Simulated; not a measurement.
# CaZn2: one candidate structure

Where does CaZn2 go from the start given, structure listed in a database for this formula (Imma, No. 74)?

Computed with an electronic-structure code (DFT PBE, scalar-relativistic, plane waves, PAW, unless a step's input says otherwise).

1 further run of the same task is left out (it didn't finish).

### Step 1. The structure to begin with

Symmetry: Imma, No. 74, orthorhombic system. The conventional cell has a = 4.549 Å, b = 7.343 Å, c = 7.431 Å, α = 90.00°, β = 90.00°, γ = 90.00°. Ca (site symmetry mm2) has 12 Zn at 3.10 to 3.34 Å as nearest neighbours. Zn (site symmetry m) has 4 Zn at 2.61 to 2.73 Å as nearest neighbours.

As a file:

```cif
data_structure
_symmetry_space_group_name_H-M 'Imma'
_symmetry_Int_Tables_number 74
_cell_length_a 4.5493
_cell_length_b 7.3430
_cell_length_c 7.4307
_cell_angle_alpha 90.000
_cell_angle_beta 90.000
_cell_angle_gamma 90.000
_cell_volume 248.23
loop_
_atom_site_label
_atom_site_type_symbol
_atom_site_symmetry_multiplicity
_atom_site_Wyckoff_symbol
_atom_site_fract_x
_atom_site_fract_y
_atom_site_fract_z
_atom_site_occupancy
Ca1 Ca 4 e 0.00000 0.75000 0.44732 1
Zn1 Zn 8 h 0.00000 0.93582 0.83651 1
```

### Step 2. Quick check of gap, pressure and forces

input.yaml

```yaml
crystal:
  lattice:
    - [-2.2746258593, 3.6715116929, 3.7153662591]
    - [2.2746258593, -3.6715116929, 3.7153662591]
    - [2.2746258593, 3.6715116929, -3.7153662591]
  atoms:
    - { symbol: Ca, position: [0.19731628, 0.44731628, 0.75] }
    - { symbol: Ca, position: [0.80268372, 0.55268372, 0.25] }
    - { symbol: Zn, position: [0.77233184, 0.83651414, 0.9358177] }
    - { symbol: Zn, position: [0.22766816, 0.16348586, 0.0641823] }
    - { symbol: Zn, position: [0.40069644, 0.83651414, 0.5641823] }
    - { symbol: Zn, position: [0.59930356, 0.16348586, 0.4358177] }
basis:
  ecutwfc: 420
kpoints:
  mp_grid: { grid: [6, 6, 6] }
hamiltonian:
  xc: pbe
scf:
  occupations: { method: gaussian, width: 0.1 }
  lower_state_search: "off"
output:
  forces: true
  stress: true
  eigenvalues: true
```

Command:

```sh
$ dft run input.yaml --threads 1 --pin off --max-ram 2560MiB --backend cpu --events-out ev --progress --plain --runs-dir out
```

Log:

```text
[... 32 lines left out ...]
SCF 1 converged in 7 iterations: F = -16911.633584 eV  dr2 = 4.34e-8
SCF converged after 7 iterations
Free energy (F): -16911.633584 eV
Harris-Foulkes:  -16911.633584 eV  (|F-HF|=4.03e-8)
Internal energy: -16911.618429 eV  (E = F + TS)
E sigma→0 (E₀):  -16911.626007 eV
Entropy (-TS):   -0.015155 eV (-2.526 meV/atom)
Fermi energy:    8.666141 eV
--- Per-component energies (eV) ---
  E_band       = -158.532788
  E_kinetic    = 1081.125626
  E_local      = -8458.656065  (includes V_loc(G=0)·N_el)
  E_nonlocal   = 2562.119634
  E_hartree    = 3447.775219
  E_xc         = -826.655200
  E_vxc        = -554.294807  (∫ρ·V_xc dr)
  E_paw        = -9008.950039  (= ΣΔE_a)
  E_vpaw       = -1684.395574  (= ΣTr[D̂ρ^β])
  E_aug_tail   = -0.001466  (compensation charges beyond the density's cutoff)
  E_ewald      = -5708.376139
  E_smearing   = -0.015155  (= −TS)
  E_closure    = -0.000000  (closes the sum)
  Σ components = -16911.633584   (vs F -16911.633584, Δ=0.00e0)
--- Forces (eV/Å), atoms counted from 1 ---
  atom   1  Ca     0.00000000     0.00000000    -0.01949923
  atom   2  Ca     0.00000000     0.00000000     0.01949923
  atom   3  Zn     0.00000000     0.06272992    -0.01132917
  atom   4  Zn     0.00000000    -0.06272992     0.01132917
  atom   5  Zn     0.00000000    -0.06272992    -0.01132917
  atom   6  Zn     0.00000000     0.06272992     0.01132917
  max |Σ_I F_I| component: 0.00e0 eV/Å
--- Stress (GPa, compression-positive) ---
        1.676433       0.000000       0.000000
        0.000000       1.091517       0.000000
        0.000000       0.000000       1.416165
  P = ⅓ Tr σ = 1.3947 GPa (13.947 kbar)
--- Band table (eV; the first three rows and the last of 46) ---
  k-point 0: bands = ["-32.4090", "-32.3908", "-13.5054", "-13.4780", "-13.4352", "-13.4314", "-13.4072", "-13.3761", "0.7855", "1.2700", "1.2982", "1.3080", "1.3533", "1.3692", "1.4082", "1.4095", "1.4793", "1.5524", "1.5903", "1.6226", "1.6358", "1.6649", "1.6702", "1.7349", "1.7813", "1.8857", "1.9595", "2.0001", "2.0461", "5.0203", "6.3096", "7.5651", "7.7071", "8.5932", "8.7482", "9.5101", "10.4865", "10.7739", "11.3636", "11.9300", "12.2427"]
  k-point 1: bands = ["-32.4076", "-32.3918", "-13.5040", "-13.4726", "-13.4530", "-13.4191", "-13.4115", "-13.3825", "1.0041", "1.2414", "1.2814", "1.3025", "1.3736", "1.3814", "1.3893", "1.4100", "1.4538", "1.5612", "1.5678", "1.6006", "1.6460", "1.7361", "1.7366", "1.7735", "1.7865", "1.8468", "1.9737", "2.0313", "2.0500", "5.0218", "5.7872", "7.4735", "7.9487", "8.1554", "8.6025", "9.1178", "10.3698", "10.9291", "11.6467", "11.9670", "12.5418"]
  k-point 2: bands = ["-32.4039", "-32.3948", "-13.5004", "-13.4790", "-13.4507", "-13.4195", "-13.4138", "-13.3984", "1.1906", "1.2109", "1.2767", "1.2841", "1.3446", "1.3537", "1.3935", "1.4318", "1.5028", "1.5734", "1.5997", "1.6545", "1.6550", "1.7400", "1.8413", "1.8422", "1.8823", "1.9099", "2.0087", "2.1039", "2.2334", "4.7214", "5.2090", "6.5356", "7.5253", "8.2019", "8.7518", "8.9051", "10.1123", "10.6041", "11.5811", "12.5424", "12.6613"]
  k-point 45: bands = ["-32.4004", "-32.3991", "-13.5188", "-13.4994", "-13.4491", "-13.4244", "-13.3935", "-13.3611", "1.1999", "1.2449", "1.2526", "1.2912", "1.3662", "1.3956", "1.4518", "1.4624", "1.4673", "1.5074", "1.6276", "1.6601", "1.6702", "1.6779", "1.7284", "1.8430", "1.8630", "1.9438", "1.9686", "1.9988", "3.0109", "3.5870", "4.1277", "5.8917", "8.2286", "9.0972", "10.9546", "11.0323", "11.2338", "11.2904", "11.7847", "11.9093", "11.9940"]
```

It took 15 s on 1 thread of Intel Xeon Platinum 8375C at 2.90GHz (Ice Lake), shared host; peak memory 0.53 GiB.

The probe gives pressure 1.4 GPa, largest force 0.06 eV/Å, gap on this mesh none (metal). The gap decides the next run's mesh: 10×10×10 points.

(Part 1 of 2 ends here.)
